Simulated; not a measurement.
# YTe: response to strain, part 2 of 2

YTe is deformed so: equal xy, yz and zx engineering shear strains of -2 %. What stress and forces result, by LAPW, PAW and all-electron datasets made for the crystal?

DFT PBEsol; a database cell (COD). «Crystal datasets» are all-electron PAW datasets made for this crystal. Earlier steps stand in the parts before.

**5. Datasets made for this crystal**

The input, input.yaml:

```yaml
crystal:
  lattice:
    - [-0.06095, 3.017025, 3.017025]
    - [3.017025, -0.06095, 3.017025]
    - [3.017025, 3.017025, -0.06095]
  atoms:
    - { symbol: "Y", position: [0.0, 0.0, 0.0] }
    - { symbol: Te, position: [0.5, 0.5, 0.5] }
kpoints:
  mp_grid: { grid: [12, 12, 12] }
scf:
  occupations: { method: fermi_dirac, width: 0.05 }
hamiltonian:
  xc: pbesol
  pseudopotentials: { kind: all_electron, datasets: crystal }
output:
  forces: true
  stress: true
  eigenvalues: true
  efg: { contact_densities: true }
```

Run with:

```sh
$ dft run input.yaml --threads 1 --pin off --max-ram 3072MiB --backend cpu --events-out ev --progress --plain --runs-dir out
```

Standard output:

```text
hamiltonian.pseudopotentials.datasets: crystal makes datasets for this crystal and solves the spheres of its atoms anew in each pass: cutoff 240.0 eV, the density's 960.0 eV; for an error of 0.50 meV an atom under PBE, 1.0 meV for the cell; an energy difference from a run of another recipe may be off by several times the error for the cell, under r2SCAN by more, where some 0.1 meV an atom stays at smaller errors; Y in spheres of 1.376 Å, 11 of its electrons in bands; Te in spheres of 1.376 Å, 16 of its electrons in bands
band count auto-derived: 20 (N_el = 27.0; filled up to band 14; 18 by the electrons, moments and atoms)
Y, Te: output.efg is read without spin–orbit coupling, which moves field gradients at and beside such atoms by some per cent and up to a factor of two; PAW files take it under magnetization.noncollinear and magnetization.spin_orbit
Engine: dft
Pseudopotentials: kind: all_electron
Pseudopotential: Y, paw, valence charge 11, recommended cutoff 240 eV (normal), Koelling and Harmon's equation, gaussian nucleus
Pseudopotential: Te, paw, valence charge 16, recommended cutoff 240 eV (normal), Koelling and Harmon's equation, gaussian nucleus
Functional definition: PBEsol
  exchange = pbesol_x
  correlation = pbesol_c
Crystal: 2 atoms, lattice volume = 56.589 Å³
Basis set: ecut = 240 eV, 501 PW (Γ), exchange–correlation on 48×48×48 points (8 copies of the dense FFT grid, shifted against one another)
Bands: 20, of which v1, the nominal top of the filled ones, is band 14 counted from 1 (13 counted from 0)
Symmetry: 12 space group operations
Space group: R-3m (ITA 166), of the structure as read, at distance tolerance 3.8e-5 Å
k-points: 189 of 1728
Non-local potential: Y, projectors of the file, l = 0: 2, l = 1: 2, l = 2: 2
Non-local potential: Te, projectors of the file, l = 0: 1, l = 1: 1, l = 2: 2
PAW form: soft (Blöchl's): semilocal exchange-correlation on the pseudo side does not see the compensation charge
PAW one-centre angular grid: Y, 590 points (default); XC on its mesh's 1893 points in the sphere
PAW one-centre angular grid: Te, 590 points (default); XC on its mesh's 1857 points in the sphere
Initial density: superposition of atomic densities (neutral atoms: chi_scale 0, normalization atom)
Initial wavefunctions: pseudopotential atomic-orbital guess
Functional: x = pbesol(κ = 0.804, μ = 0.12345679012345678), c = pbesol(β = 0.046)
iter 1 solved again at ethr=7.12e-4 eV; its pass at ethr=1.00e-1 eV (dr2=1.92e-1 eV) is discarded
SCF iter   1: F=—  HF=-276874.479942 eV  |F-HF|=—  |Δ(HF+E_count)|=         —  Δρ=1.60e-2  dr2=1.86e-1  ethr=7.12e-4  ⟨swp⟩=4.2  Hψ=20868  notcnv=0
preconditioner: auto → Kerker (q_TF=auto, 2.412 Å⁻¹)  [metal: Δε(μ)=0.016 eV  Ē_g=8.886 eV  σ=0.050 eV  W_gap=0.08  n_scr=14 (ndim 8)  ℏωp=14.8 eV  f_vac=0.000  D(μ)=0.81/eV (n_scr^D=0)]
SCF iter   2: F=—  HF=-276874.455074 eV  |F-HF|=—  |Δ(HF+E_count)|=   2.49e-2  Δρ=1.00e-2  dr2=7.04e-2  ethr=6.90e-4  ⟨swp⟩=2.3  Hψ=7617  notcnv=0  defer=7
iter 3 solved again at ethr=1.53e-5 eV; its pass at ethr=2.61e-4 eV (dr2=4.14e-3 eV) is discarded
SCF iter   3: F=—  HF=-276874.445297 eV  |F-HF|=—  |Δ(HF+E_count)|=   9.78e-3  Δρ=2.78e-3  dr2=4.13e-3  ethr=1.53e-5  ⟨swp⟩=2.0  Hψ=16788  notcnv=0  defer=5
SCF iter   4: F=—  HF=-276874.445835 eV  |F-HF|=—  |Δ(HF+E_count)|=   5.38e-4  Δρ=1.51e-3  dr2=1.10e-3  ethr=1.53e-5  ⟨swp⟩=2.8  Hψ=6588  notcnv=0  defer=5
SCF iter   5: F=—  HF=-276874.445984 eV  |F-HF|=—  |Δ(HF+E_count)|=   1.49e-4  Δρ=6.15e-4  dr2=2.22e-4  ethr=4.06e-6  ⟨swp⟩=2.0  Hψ=8139  notcnv=0  defer=6
SCF iter   6: F=—  HF=-276874.446003 eV  |F-HF|=—  |Δ(HF+E_count)|=   1.90e-5  Δρ=1.70e-4  dr2=1.78e-5  ethr=8.23e-7  ⟨swp⟩=2.4  Hψ=6491  notcnv=0  defer=4
SCF iter   7: F=—  HF=-276874.446004 eV  |F-HF|=—  |Δ(HF+E_count)|=   1.03e-6  Δρ=5.38e-5  dr2=1.93e-6  ethr=6.61e-8  ⟨swp⟩=3.0  Hψ=6865  notcnv=0  defer=2
SCF iter   8: F=—  HF=-276874.446004 eV  |F-HF|=—  |Δ(HF+E_count)|=   3.13e-7  Δρ=1.30e-5  dr2=1.42e-7  ethr=7.14e-9  ⟨swp⟩=2.8  Hψ=6638  notcnv=0  defer=2
SCF iter   9: F=-276874.446004 eV  HF=-276874.446004 eV  |F-HF|=1.98e-9  |Δ(HF+E_count)|=   8.73e-9  Δρ=2.77e-6  dr2=6.34e-9  ethr=5.27e-10  ⟨swp⟩=3.0  Hψ=6752  notcnv=0  defer=2
SCF 1 converged in 9 iterations: F = -276874.446005 eV  dr2 = 6.34e-9
  Residual-converged pass: ⟨swp⟩=3.3  Hψ=8551  notcnv=0  max |occ|·‖R‖ = 5.3e-6 eV (tolerance 5.3e-6 eV)  dr2=6.01e-9  dr2_onsite=2.37e-9  max |Δocc| = 2.6e-8
SCF converged after 9 iterations
Free energy (F): -276874.446005 eV
Harris-Foulkes:  -276874.446005 eV  (|F-HF|=1.98e-9)
Internal energy: -276874.438549 eV  (E = F + TS)
E sigma→0 (E₀):  -276874.442277 eV
Entropy (-TS):   -0.007456 eV (-3.728 meV/atom)
Past the cutoff: the bands carry plane waves up to 1.75 times it, of which those up to 1.5 times it add -0.000266 eV an atom, each by itself; the spheres take 0.000403 eV an atom off the energy for waves past 1.75 times it
By the cutoff:   a pressure is off by up to 0.007 GPa (1.2 times the spheres' own share and the shells' term, over an atom's volume, and 0.004 GPa: a bound that held against runs at twice the plane waves)
Past the cutoffs: a stress includes 0.0019 GPa for waves and charges beyond them, in addition to the slope of what the spheres take
In the spheres:  the bands' charges fall short by 1.4e-6 e at most (sound up to 1e-3)
Fermi energy:    14.262842 eV
--- Per-component energies (eV) ---
  The terms above E_closure are by the made datasets' own strengths, without shells solved beside the bands.
--- Forces (eV/Å), atoms counted from 1 ---
  atom   1  Y     -0.00000000    -0.00000000    -0.00000000
  atom   2  Te     0.00000000     0.00000000     0.00000000
  max |Σ_I F_I| component: 1.21e-29 eV/Å
--- Stress (GPa, compression-positive) ---
       -0.484409       0.208084       0.208084
        0.208084      -0.484409       0.208084
        0.208084       0.208084      -0.484409
  P = ⅓ Tr σ = -0.4844 GPa (-4.844 kbar)
--- PAW observables at the nuclei: V_zz in 10²¹ V/m², potentials from the cell's mean, atoms counted from 1 ---
  atom   1  Y  V_zz =    +0.121252   η = 0.0000   by run symmetry: allowed
            electrostatic potential = -5714.798730 V   contact ρ = 443205.755780 e/Å³
  atom   2  Te V_zz =    -1.361446   η = 0.0000   by run symmetry: allowed
            electrostatic potential = -8648.063453 V   contact ρ = 1466442.526162 e/Å³
--- Band table (eV; the first three rows and the last of 189) ---
  k-point 0: bands = ["-29.4066", "-23.5414", "-23.5414", "-23.5140", "-23.5140", "-23.5115", "-9.4326", "-9.4326", "-9.4177", "0.9815", "12.0050", "12.0050", "12.1810", "13.8992", "13.8992", "14.1393", "14.6057", "14.6057", "15.7044"]
  k-point 1: bands = ["-29.4061", "-23.5415", "-23.5414", "-23.5139", "-23.5139", "-23.5115", "-9.4417", "-9.4326", "-9.4188", "1.0439", "11.4822", "11.7447", "11.8998", "14.0283", "14.0599", "14.2662", "14.9400", "14.9582", "16.1352"]
  k-point 2: bands = ["-29.4049", "-23.5416", "-23.5415", "-23.5138", "-23.5137", "-23.5113", "-9.4677", "-9.4325", "-9.4202", "1.2210", "10.4832", "11.2391", "11.3883", "14.2583", "14.3077", "14.5162", "15.7624", "15.7958", "17.1328"]
  k-point 188: bands = ["-29.3988", "-23.5423", "-23.5423", "-23.5125", "-23.5125", "-23.5111", "-9.5689", "-9.4371", "-9.4371", "2.1696", "7.9189", "9.9764", "9.9764", "15.6969", "16.1104", "16.1104", "16.2635", "18.7019", "18.7019"]
```

Run time: 16 s. Hardware: 1 thread of Intel Xeon 6975P-C (Granite Rapids), shared host; peak memory 0.78 GiB.

This run gives: pressure -0.48 GPa; no gap; Vzz Y1 0.12 (η = 0.00), Te2 -1.36 (η = 0.00) (10²¹ V/m²).

**6. Side by side**

Stress (GPa, compression positive):

```csv
method,xx,yy,zz,yz,xz,xy
LAPW,-0.48,-0.48,-0.48,0.21,0.21,0.21
PAW,-0.49,-0.49,-0.49,0.21,0.21,0.21
crystal datasets,-0.48,-0.48,-0.48,0.21,0.21,0.21
```

```
          method  pressure (GPa)  Vzz Y1 (10²¹ V/m²)  Vzz Te2 (10²¹ V/m²)  SCF cycles, all passes
            LAPW           -0.48                   –                    –                       8
             PAW           -0.49                0.13                -1.39                       7
crystal datasets           -0.48                0.12                -1.36                       9
```

**7. Outcome**

The summary covers parts 1 to 2.

| quantity | value |
| --- | --- |
| pressure | LAPW -0.48, PAW -0.49, crystal datasets -0.48 GPa |
| largest shear or deviatoric stress (LAPW) | 0.21 GPa |

In words: The largest part of the stress beyond the pressure is 0.21 GPa in size; the atoms are carried along and not relaxed. No run of the undeformed cell stands beside it, so the pressure holds what the given cell had before the change. PAW: stress within 0.01 GPa of LAPW. Crystal datasets: stress within 0.01 GPa of LAPW. Spin-orbit coupling is left out, though the cell holds Te; in elements this heavy it can shift bands and gaps by tenths of an eV.
